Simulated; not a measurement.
# RhO2: one candidate of a structure search, part 2 of 4

Aim: relax a trial structure of RhO2 and see where it ends.

DFT PBE, scalar-relativistic, plane waves, PAW.

**3. A loose first relaxation**

Input file input.yaml:

```yaml
crystal:
  lattice:
    - [3.13715725, 0.0, 0.0]
    - [-1.56857862, 2.71685748, 0.0]
    - [0.0, 0.0, 19.0]
  atoms:
    - { symbol: Rh, position: [0.0, 0.0, 0.5], spin: 1.0 }
    - { symbol: O, position: [0.0, 0.0, 0.39420921] }
    - { symbol: O, position: [0.0, 0.0, 0.60579079] }
  periodic: [true, true, false]
basis:
  ecutwfc: 420
kpoints:
  mp_grid: { grid: [6, 6, 1] }
hamiltonian:
  xc: pbe
scf:
  occupations: { method: gaussian, width: 0.1 }
  lower_state_search: "off"
output:
  forces: true
  stress: true
  eigenvalues: true
  populations: true
magnetization:
  spin_polarized: true
relax:
  adjacent_minimum: "off"
  f_tol: 0.04
  max_steps: 70
  cell: { stress_2d_tol: 0.16 }
```

Started as:

```
dft run input.yaml --threads 1 --pin off --max-ram 2048MiB --backend cpu --events-out ev --progress --plain --runs-dir out
```

Standard output:

```text
Warning: crystal.periodic: the lattice vector that does not repeat stood 0.000° off the slab's normal, 19.000 Å along it as the deck builds it. The run solves the slab on a vector along the normal, 31.840 Å long, with every atom where it was (on the deck's vector they left 14.98 Å outside them, and the widest stretch free of ions among them is 2.01 Å). A fractional position that the run reports is one of the run's cell, which starts as this one, and not of the deck's: it goes into a deck with that cell's vectors. The slab on that cell runs as it stands in a deck that lists each atom with its symbol and moment, types crystal.periodic and leaves out crystal.checkpoint, crystal.saddle_side, crystal.structure_sha256, crystal.space_group, crystal.setting, crystal.reduce_to_primitive, crystal.supercell, crystal.defects and each atom's wyckoff. Where those keys changed the vectors of the plane, lay the indices of each lattice_plane and lattice_line anew on these rows. Along the normal they count this vector already. An outside_sphere can name other atoms there (type this run's as sites). In the order of the run's atom list the slab is: crystal.lattice: [[3.13715725, 0.0, 0.0], [-1.56857862, 2.71685748, 0.0], [0.0, -0.0, 31.840100040000003]]; position: [0.0, 0.0, 0.2983658967172013]; position: [0.0, 0.0, 0.23523716887165905]; position: [0.0, 0.0, 0.36149462456274356];
Warning: crystal.lattice misses the space group found at crystal.symmetry.tolerance 1.0e-5 in a digit that the deck types, which is why this is a warning: making the lattice exact moves one of its numbers by a whole unit of that number's last typed decimal, or more. The operation that it misses by the most changes a squared length by the fraction 2.53e-7. The run uses the lattice that is a stretch of the typed one, with no rotation, onto the one that keeps every operation to a double's rounding (on a very oblique basis the stretch itself rounds by more); the deck's lattice vector that moved farthest moved by 2.28e-7 Å. To run the lattice as typed, set crystal.symmetry.tolerance under 3.68e-9, the least fraction by which an operation that the lattice misses changes a squared length (the same key also sets how far an atom may lie from its image, so lowering it can lose operations that the atoms keep only within it), or set crystal.symmetry.detect: false (a key that needs symmetry detection or time reversal refuses this as the deck is read). crystal.lattice made exact, in Å and degrees: [[3.1371570224278567, -2.8867513005678427e-9, 0.0], [-1.5685785087139281, 2.7168576785266474, 0.0], [0.0, 0.0, 31.840100040000003]]. It is of the cell that the run set for the slab: pasted over the deck's crystal.lattice together with the atoms' positions on it (this notice's atoms.positions_frac where the atoms moved, else slab_cell_height_set's deck.positions_frac) it runs the same cell (given as lengths and angles, that cell in the form's own orientation, a rigid turn of the misfit's size from the one run here, for which a checkpoint.post_process_only pass over this run's state can be refused: where this run relaxes nothing, give such a pass this deck's own crystal.lattice, as typed; behind a relaxation, as crystal.lattice, the state's own cell, identity.cell in its checkpoint.json), and a matrix so pasted ends this notice, except on a very skew basis of the lattice, where the rounding of the pasted numbers themselves can read as a misfit: the cell is then moved again, and that move is told again. The lattice as run is in this notice's lattice.as_run_ang field (Run.prep()["deck_notices"] in Python, the deck_notice line of an events file, deck_notices of dft run --dry-run=json, or deck_notices in record.json in the deck's checkpoint.write directory).
Warning: RAYON_NUM_THREADS=1 ignored (pool sized by the plan → 1); use --threads N
crystal.periodic: the lattice vector that does not repeat stood 0.000° off the slab's normal, 19.000 Å along it as the deck builds it. The run solves the slab on a vector along the normal, 31.840 Å long, with every atom where it was (on the deck's vector they left 14.98 Å outside them, and the widest stretch free of ions among them is 2.01 Å). A fractional position that the run reports is one of the run's cell, which starts as this one, and not of the deck's: it goes into a deck with that cell's vectors. The slab on that cell runs as it stands in a deck that lists each atom with its symbol and moment, types crystal.periodic and leaves out crystal.checkpoint, crystal.saddle_side, crystal.structure_sha256, crystal.space_group, crystal.setting, crystal.reduce_to_primitive, crystal.supercell, crystal.defects and each atom's wyckoff. Where those keys changed the vectors of the plane, lay the indices of each lattice_plane and lattice_line anew on these rows. Along the normal they count this vector already. An outside_sphere can name other atoms there (type this run's as sites). In the order of the run's atom list the slab is: crystal.lattice: [[3.13715725, 0.0, 0.0], [-1.56857862, 2.71685748, 0.0], [0.0, -0.0, 31.840100040000003]]; position: [0.0, 0.0, 0.2983658967172013]; position: [0.0, 0.0, 0.23523716887165905]; position: [0.0, 0.0, 0.36149462456274356];
Engine: dft, aarch64-unknown-linux-gnu
Pseudopotentials: kind: paw
Pseudopotential: Rh, paw, valence charge 17, recommended cutoff 420 eV (normal), Rh.paw
Pseudopotential: O, paw, valence charge 6, recommended cutoff 420 eV (normal), O.paw
Functional definition: PBE
  parameter kappa = 0.804
  parameter beta = 0.06672455060314922
  exchange = pbe_x(kappa = kappa, mu = beta*pi^2/3)
  correlation = pbe_c(beta = beta)
Crystal: 3 atoms, lattice volume = 271.380 Å³
Basis set: ecut = 420 eV, 5255 PW (Γ), exchange–correlation on 48×48×432 points (8 copies of the dense FFT grid, shifted against one another)
Bands: 19, of which v1, the nominal top of the filled ones, is band 15 counted from 1 (14 counted from 0)
Symmetry: 24 space group operations
Space group: P6/mmm (ITA 191), of the structure as read, at distance tolerance 6.5e-5 Å
Magnetic group: BNS 191.233 (UNI 1463), of the structure as read, at distance tolerance 6.5e-5 Å
k-points: 7 of 36
Non-local potential: Rh, projectors of the file, l = 0: 3, l = 1: 2, l = 2: 2, l = 3: 1
Non-local potential: O, projectors of the file, l = 0: 2, l = 1: 2, l = 2: 1
PAW form: soft (Blöchl's): semilocal exchange-correlation on the pseudo side does not see the compensation charge
PAW one-centre angular grid: Rh, 590 points (default); XC on 64 Gauss nodes
PAW one-centre angular grid: O, 110 points (default); XC on 64 Gauss nodes
Initial density: superposition of atomic densities (neutral atoms: chi_scale 0, normalization atom)
Starting moments: Σ|m| = 1 μB on 1 of 3 sites
Initial wavefunctions: pseudopotential atomic-orbital guess
Functional: x = pbe(κ = 0.804, μ = 0.2195149727645171), c = pbe(β = 0.06672455060314922)
SCF iter   1: F=—  HF=-7536.931079 eV  |F-HF|=—  |Δ(HF+E_count)|=         —  Δρ=6.01e-2 (↑6.01e-2 ↓5.78e-2)  dr2=7.82e1  dr2_m=7.26e-2  M=1.236 μB ∫|m|=1.244 μB  β_m=1.00  ethr=3.10e-3  ⟨swp⟩=9.5  Hψ=1666  notcnv=0
preconditioner: auto → LDOS  [metal: Δε(μ)=0.012 eV  Ē_g=9.499 eV  σ=0.100 eV  W_gap=0.07  n_scr=18 (ndim 8)  ℏωp=10.3 eV  f_vac=0.784  D(μ)=6.80/eV (n_scr^D=20)]
spin=Collinear: LDOS preconditioning applied to the charge; magnetization (m = ρ↑ − ρ↓) channel mixes plain (no charge-response kernel on spin).
SCF iter   2: F=—  HF=-7534.300393 eV  |F-HF|=—  |Δ(HF+E_count)|=    2.63e0  Δρ=5.41e-2 (↑4.77e-2 ↓5.41e-2)  dr2=5.93e1  dr2_m=1.28e-1  M=1.737 μB ∫|m|=1.750 μB  β_m=1.00  ethr=3.10e-3  ⟨swp⟩=2.8  Hψ=548  notcnv=0  defer=1
SCF iter   3: F=—  HF=-7530.128000 eV  |F-HF|=—  |Δ(HF+E_count)|=    4.17e0  Δρ=5.11e-2 (↑2.90e-2 ↓5.11e-2)  dr2=2.28e1  dr2_m=7.31e-1  M=1.052 μB ∫|m|=1.060 μB  β_m=0.30  ethr=3.10e-3  ⟨swp⟩=5.0  Hψ=849  notcnv=0  defer=2
SCF iter   4: F=—  HF=-7530.242687 eV  |F-HF|=—  |Δ(HF+E_count)|=   1.15e-1  Δρ=2.43e-2 (↑2.43e-2 ↓2.31e-2)  dr2=1.19e1  dr2_m=2.05e-2  M=1.224 μB ∫|m|=1.253 μB  β_m=0.30  ethr=3.10e-3  ⟨swp⟩=3.9  Hψ=803  notcnv=0
SCF iter   5: F=—  HF=-7529.732355 eV  |F-HF|=—  |Δ(HF+E_count)|=   5.10e-1  Δρ=9.76e-3 (↑6.35e-3 ↓9.76e-3)  dr2=4.34e-1  dr2_m=1.19e-1  M=0.972 μB ∫|m|=0.982 μB  β_m=0.30  ethr=3.10e-3  ⟨swp⟩=3.7  Hψ=577  notcnv=0  defer=3
SCF iter   6: F=—  HF=-7529.811687 eV  |F-HF|=—  |Δ(HF+E_count)|=   7.93e-2  Δρ=8.69e-3 (↑8.69e-3 ↓4.84e-3)  dr2=4.50e-1  dr2_m=5.67e-2  M=0.831 μB ∫|m|=0.859 μB  β_m=0.30  ethr=1.50e-3  ⟨swp⟩=2.6  Hψ=429  notcnv=0  defer=3
SCF iter   7: F=—  HF=-7529.820304 eV  |F-HF|=—  |Δ(HF+E_count)|=   8.62e-3  Δρ=5.09e-3 (↑3.56e-3 ↓5.09e-3)  dr2=1.99e-2  dr2_m=4.41e-2  M=0.824 μB ∫|m|=0.844 μB  β_m=0.30  ethr=1.50e-3  ⟨swp⟩=2.9  Hψ=405  notcnv=0  defer=1
SCF iter   8: F=—  HF=-7529.832902 eV  |F-HF|=—  |Δ(HF+E_count)|=   1.26e-2  Δρ=3.67e-3 (↑3.11e-3 ↓3.67e-3)  dr2=1.76e-3  dr2_m=2.85e-2  M=0.794 μB ∫|m|=0.814 μB  β_m=0.30  ethr=6.85e-5  ⟨swp⟩=2.6  Hψ=539  notcnv=0  defer=1
SCF iter   9: F=—  HF=-7529.838840 eV  |F-HF|=—  |Δ(HF+E_count)|=   5.94e-3  Δρ=2.77e-3 (↑2.77e-3 ↓2.76e-3)  dr2=2.76e-4  dr2_m=1.89e-2  M=0.777 μB ∫|m|=0.795 μB  β_m=0.30  ethr=6.06e-6  ⟨swp⟩=3.0  Hψ=504  notcnv=0  defer=1
Mixer restart at iter 9: flushing history
spin-set hold released at iteration 9 (site moments contracting): the magnetisation degrees of freedom join the quasi-Newton model from the next iteration; the mixer history was flushed
SCF iter  10: F=—  HF=-7529.842865 eV  |F-HF|=—  |Δ(HF+E_count)|=   4.02e-3  Δρ=2.36e-3 (↑2.26e-3 ↓2.36e-3)  dr2=6.06e-4  dr2_m=1.31e-2  M=0.763 μB ∫|m|=0.779 μB  β_m=0.48  ethr=9.53e-7  ⟨swp⟩=3.2  Hψ=549  notcnv=0  defer=1
SCF iter  11: F=—  HF=-7529.850691 eV  |F-HF|=—  |Δ(HF+E_count)|=   7.83e-3  Δρ=1.30e-3 (↑8.34e-4 ↓1.30e-3)  dr2=2.97e-3  dr2_m=2.67e-3  M=0.704 μB ∫|m|=0.716 μB  β_m=0.71  ethr=9.53e-7  ⟨swp⟩=3.2  Hψ=580  notcnv=0  defer=1
SCF iter  12: F=—  HF=-7529.852362 eV  |F-HF|=—  |Δ(HF+E_count)|=   1.67e-3  Δρ=6.26e-4 (↑4.79e-4 ↓6.26e-4)  dr2=1.31e-3  dr2_m=4.55e-4  M=0.663 μB ∫|m|=0.675 μB  β_m=0.69  ethr=9.53e-7  ⟨swp⟩=3.2  Hψ=635  notcnv=0
SCF iter  13: F=—  HF=-7529.852522 eV  |F-HF|=—  |Δ(HF+E_count)|=   1.59e-4  Δρ=1.81e-4 (↑1.81e-4 ↓1.50e-4)  dr2=5.29e-5  dr2_m=5.92e-5  M=0.672 μB ∫|m|=0.684 μB  β_m=0.85  ethr=9.53e-7  ⟨swp⟩=2.6  Hψ=561  notcnv=0
SCF iter  14: F=—  HF=-7529.852539 eV  |F-HF|=—  |Δ(HF+E_count)|=   1.72e-5  Δρ=1.41e-4 (↑1.26e-4 ↓1.41e-4)  dr2=3.07e-5  dr2_m=2.76e-5  M=0.679 μB ∫|m|=0.691 μB  β_m=0.88  ethr=1.82e-7  ⟨swp⟩=3.1  Hψ=530  notcnv=0
SCF iter  15: F=—  HF=-7529.852552 eV  |F-HF|=—  |Δ(HF+E_count)|=   1.27e-5  Δρ=3.25e-5 (↑3.25e-5 ↓2.57e-5)  dr2=2.01e-6  dr2_m=1.68e-6  M=0.684 μB ∫|m|=0.697 μB  β_m=0.94  ethr=1.06e-7  ⟨swp⟩=2.7  Hψ=503  notcnv=0
SCF iter  16: F=—  HF=-7529.852555 eV  |F-HF|=—  |Δ(HF+E_count)|=   2.94e-6  Δρ=1.15e-5 (↑6.54e-6 ↓1.15e-5)  dr2=6.01e-7  dr2_m=7.95e-8  M=0.687 μB ∫|m|=0.700 μB  β_m=0.90  ethr=6.92e-9  ⟨swp⟩=3.2  Hψ=599  notcnv=0
iter 17 did not close the SCF: its close was put off for a magnetic moment that had not settled (scf_convergence_deferred on its scf_iter line)
SCF iter  17: F=-7529.852555 eV  HF=-7529.852554 eV  |F-HF|=9.83e-8  |Δ(HF+E_count)|=   4.08e-8  Δρ=2.38e-6 (↑1.97e-6 ↓2.38e-6)  dr2=3.18e-8  dr2_m=3.90e-9  M=0.687 μB ∫|m|=0.700 μB  β_m=0.95  ethr=3.45e-10  ⟨swp⟩=9.0  Hψ=1651  notcnv=0
SCF iter  18: F=-7529.852555 eV  HF=-7529.852555 eV  |F-HF|=4.65e-9  |Δ(HF+E_count)|=   1.18e-7  Δρ=3.50e-7 (↑3.50e-7 ↓2.98e-7)  dr2=2.40e-10  dr2_m=1.92e-10  M=0.687 μB ∫|m|=0.700 μB  ethr=1.10e-10  ⟨swp⟩=3.6  Hψ=1041  notcnv=0
SCF 1 converged in 18 iterations: F = -7529.852555 eV  dr2 = 2.40e-10
relax step   1: F+E_penalty+E_count = -7529.85255462 eV  Δ(F+E_penalty+E_count) = +0.000e0 eV  max|allowed force component| = 5.609e0 eV/Å  Δτ_max = 0.0000 Å  P = -3.053 N/m  Ω = 271.380 Å³  fix = [c, alpha, beta]  reactions: c -0.000 N/m  (18 SCF iters, dr2 threshold 1.00e-7 eV, accepted)
[... 27 lines left out ...]
relax step   2: F+E_penalty+E_count = -7531.87464133 eV  Δ(F+E_penalty+E_count) = -2.022e0 eV  max|allowed force component| = 4.018e0 eV/Å  Δτ_max = 0.1950 Å  P = -1.027 N/m  Ω = 269.311 Å³  energy of the carried Pulay correction = +1.233e-3 eV  fix = [c, alpha, beta]  reactions: c -0.000 N/m  (14 SCF iters, dr2 threshold 3.00e-7 eV, accepted)
[... 14 lines left out ...]
relax step   3: F+E_penalty+E_count = -7532.08425366 eV  Δ(F+E_penalty+E_count) = -2.096e-1 eV  max|allowed force component| = 4.890e0 eV/Å  Δτ_max = 0.1987 Å  P = -0.135 N/m  Ω = 269.674 Å³  energy of the carried Pulay correction = +1.017e-3 eV  fix = [c, alpha, beta]  reactions: c -0.000 N/m  (8 SCF iters, dr2 threshold 3.00e-7 eV, accepted)
[... 18 lines left out ...]
relax step   4: F+E_penalty+E_count = -7532.43210795 eV  Δ(F+E_penalty+E_count) = -3.479e-1 eV  max|allowed force component| = 4.536e-1 eV/Å  Δτ_max = 0.0871 Å  P = -0.382 N/m  Ω = 268.776 Å³  energy of the carried Pulay correction = +1.554e-3 eV  fix = [c, alpha, beta]  reactions: c -0.000 N/m  (9 SCF iters, dr2 threshold 3.00e-7 eV, accepted)
[... 20 lines left out ...]
relax step   5: F+E_penalty+E_count = -7532.43897272 eV  Δ(F+E_penalty+E_count) = -6.865e-3 eV  max|allowed force component| = 9.923e-2 eV/Å  Δτ_max = 0.0072 Å  P = -0.100 N/m  Ω = 266.122 Å³  energy of the carried Pulay correction = +3.154e-3 eV  fix = [c, alpha, beta]  reactions: c -0.000 N/m  (9 SCF iters, dr2 threshold 3.00e-7 eV, accepted)
[... 18 lines left out ...]
relax step   6: F+E_penalty+E_count = -7532.43980162 eV  Δ(F+E_penalty+E_count) = -8.289e-4 eV  max|allowed force component| = 4.569e-3 eV/Å  Δτ_max = 0.0020 Å  P = -0.001 N/m  Ω = 265.222 Å³  energy of the carried Pulay correction = +3.700e-3 eV  fix = [c, alpha, beta]  reactions: c -0.000 N/m  (8 SCF iters, dr2 threshold 3.00e-7 eV, accepted)
[... 12 lines left out ...]
relax step   7: F+E_penalty+E_count = -7532.43654121 eV  Δ(F+E_penalty+E_count) = +3.260e-3 eV  max|allowed force component| = 5.191e-3 eV/Å  Δτ_max = 0.0000 Å  P = -0.078 N/m  Ω = 265.222 Å³  fix = [c, alpha, beta]  reactions: c -0.000 N/m  stress off target by 7.76e-2 N/m on what of the cell is left free  SCF on the basis re-selected at this cell (its energy is not comparable with the rows above)  (6 SCF iters)
basis re-selected at this cell: Δ(F+E_penalty+E_count) = +3.260e-3 eV, ΔP = -0.077 N/m vs the last step (what re-selecting the basis moved, of the pressure what is left beyond the Pulay correction that the steps carried, after the strain that the cell walked since its last selection, with what the two solves' SCF thresholds leave and, on support functions, any second-order correction that the steps lacked; it is no measure of the basis error at this ecutwfc). This SCF's stress stands 7.76e-2 N/m from its target on what of the cell is left free (relax.cell.stress_2d_tol is 1.60e-1 N/m) and its largest allowed force component is 5.19e-3 eV/Å (relax.f_tol is 4.00e-2 eV/Å): within both
SCF converged after 6 iterations
Magnetization: 0.0000 μB (14.5000 up, 14.5000 down)
Absolute magnetization: 0.0000 μB (∫|ρ↑−ρ↓|, with the PAW one-centre terms)
Spin contamination: 0.0000 ħ² per cell (⟨S²⟩ above its minimum at these occupations)
Per-site moments (μB) at R_I (Å): [(1.454656178910474e-7, 0.6988320838763972), (8.052645974283385e-8, 0.6988320838763972), (8.052645978210414e-8, 0.6988320838763987)]
Free energy (F): -7532.436541 eV
Harris-Foulkes:  -7532.436541 eV  (|F-HF|=6.91e-11)
Internal energy: -7532.430652 eV  (E = F + TS)
E sigma→0 (E₀):  -7532.433596 eV
Entropy (-TS):   -0.005890 eV (-1.963 meV/atom)
Fermi energy:    -7.703952 eV
--- Per-component energies (eV) ---
  E_band       = -803.742636
  E_kinetic    = 909.888109
  E_local      = -63606.596045  (includes V_loc(G=0)·N_el)
  E_nonlocal   = 446.632685
  E_hartree    = 31120.984609
  E_xc         = -363.655737
  E_vxc        = -458.803994  (∫ρ·V_xc dr)
  E_paw        = -3898.886979  (= ΣΔE_a)
  E_vpaw       = -336.837789  (= ΣTr[D̂ρ^β])
  E_aug_tail   = 0.005661  (compensation charges beyond the density's cutoff)
  E_ewald      = 27859.197044
  E_smearing   = -0.005890  (= −TS)
  E_closure    = -0.000000  (closes the sum)
  Σ components = -7532.436541   (vs F -7532.436541, Δ=0.00e0)
--- Forces (eV/Å), atoms counted from 1 ---
  atom   1  Rh     0.00000000     0.00000000     0.00000000
  atom   2  O      0.00000000     0.00000000    -0.00519132
  atom   3  O      0.00000000     0.00000000     0.00519132
  max |Σ_I F_I| component: 6.89e-26 eV/Å
--- 2D stress c σ (N/m, compression-positive) ---
       -0.077575      -0.000000       0.000000
        0.000000      -0.077575       0.000000
        0.000000       0.000000       0.000000
  P = ½ c Tr σ = -0.0776 N/m
--- Band table (eV; the first three rows and the last of 14) ---
  k-point 0 ↑: bands = ["-87.7466", "-56.8226", "-54.9615", "-54.9615", "-26.7436", "-25.2064", "-14.2107", "-12.5213", "-12.5213", "-11.2818", "-10.2163", "-10.2163", "-10.1067", "-9.5641", "-9.5641", "-6.5867", "-6.5867", "-0.9651", "-0.9573"]
  k-point 1 ↑: bands = ["-87.7443", "-56.8197", "-54.9886", "-54.9684", "-26.6718", "-25.1246", "-14.0864", "-12.9338", "-12.5991", "-11.0556", "-10.4587", "-10.0229", "-9.9407", "-9.5811", "-9.4774", "-6.8007", "-6.6289", "-0.5238", "-0.1680"]
  k-point 2 ↑: bands = ["-87.7397", "-56.8137", "-55.0423", "-54.9821", "-26.5247", "-24.9536", "-13.8503", "-13.6745", "-12.7509", "-11.2794", "-11.0403", "-9.8581", "-9.8475", "-9.0672", "-7.7724", "-7.2016", "-6.7113", "-0.8816", "1.6603"]
  k-point 6 ↓: bands = ["-87.7362", "-56.8092", "-55.0375", "-55.0375", "-26.4119", "-24.8203", "-13.6554", "-13.5580", "-13.5580", "-11.2176", "-11.2176", "-9.7081", "-9.6713", "-9.6713", "-7.1465", "-7.1465", "-5.2924", "-0.2750", "-0.2750"]
--- Relaxed structure (6 steps of the walk, 6 accepted, 1 SCFs on fresh bases) ---
  F+E_penalty+E_count = -7532.43654121 eV   max|allowed force component| = 5.191e-3 eV/Å   (the final SCF, on the basis selected at the relaxed cell)
  cell:  # Å, volume = 265.2218 Å³
    - [3.101359528232881, -2.8538111363099504e-9, 0.0]
    - [-1.5506797616449672, 2.6858561391455025, 0.0]
    - [0.0, 0.0, 31.840100040000003]
  atoms:
    - { symbol: Rh, position: [1.392156000983919e-32, -3.2574861166726754e-36, 0.2983658967172013] }
    - { symbol: O, position: [-6.960791542703202e-33, 1.6056674910835243e-36, 0.24515820003827773] }
    - { symbol: O, position: [-6.960768467135985e-33, 1.651818625589151e-36, 0.351573593396125] }
--- Löwdin populations: 3 sites ---
  site symbol       q [e]    m [muB]
     0     Rh     16.2098     0.0000
     1      O      6.3260     0.0000
     2      O      6.3260     0.0000
  spilling = 0.004767 (of n_electrons = 29.000000)
```

It took 52 s on 1 thread of Arm Neoverse V1, shared host; peak memory 0.49 GiB.

Relaxation path:

```
step  energy from step 1 (eV/cell)  largest force component (eV/Å)  area (Å²)
   1                        0.0000                          5.6089      8.523
   2                       -2.0221                          4.0176      8.458
   3                       -2.2317                          4.8897      8.470
   4                       -2.5796                          0.4536      8.441
   5                       -2.5864                          0.0992      8.358
   6                       -2.5872                          0.0046      8.330
   7                       -2.5840                          0.0052      8.330
```

Step 1 is the start. The plane-wave basis is chosen anew at step 7, where the geometry repeats and the energy can jump. The program itself set the box along c to 31.8 Å, to cut off the images.

```
                                                 before            after
                                 a (Å)            3.137            3.101
                                 b (Å)            3.137            3.101
                                 γ (°)            120.0            120.0
                        area (Å²/atom)             2.84             2.78
thickness between outermost nuclei (Å)             4.02             3.39
                 shortest distance (Å)            2.010            1.694
                           layer group  p6/mmm (No. 80)  p6/mmm (No. 80)
```

Site by site:

```
atom  Löwdin electrons
 Rh1             16.21
  O2              6.33
  O3              6.33
```

(Continued in part 3 of 4.)
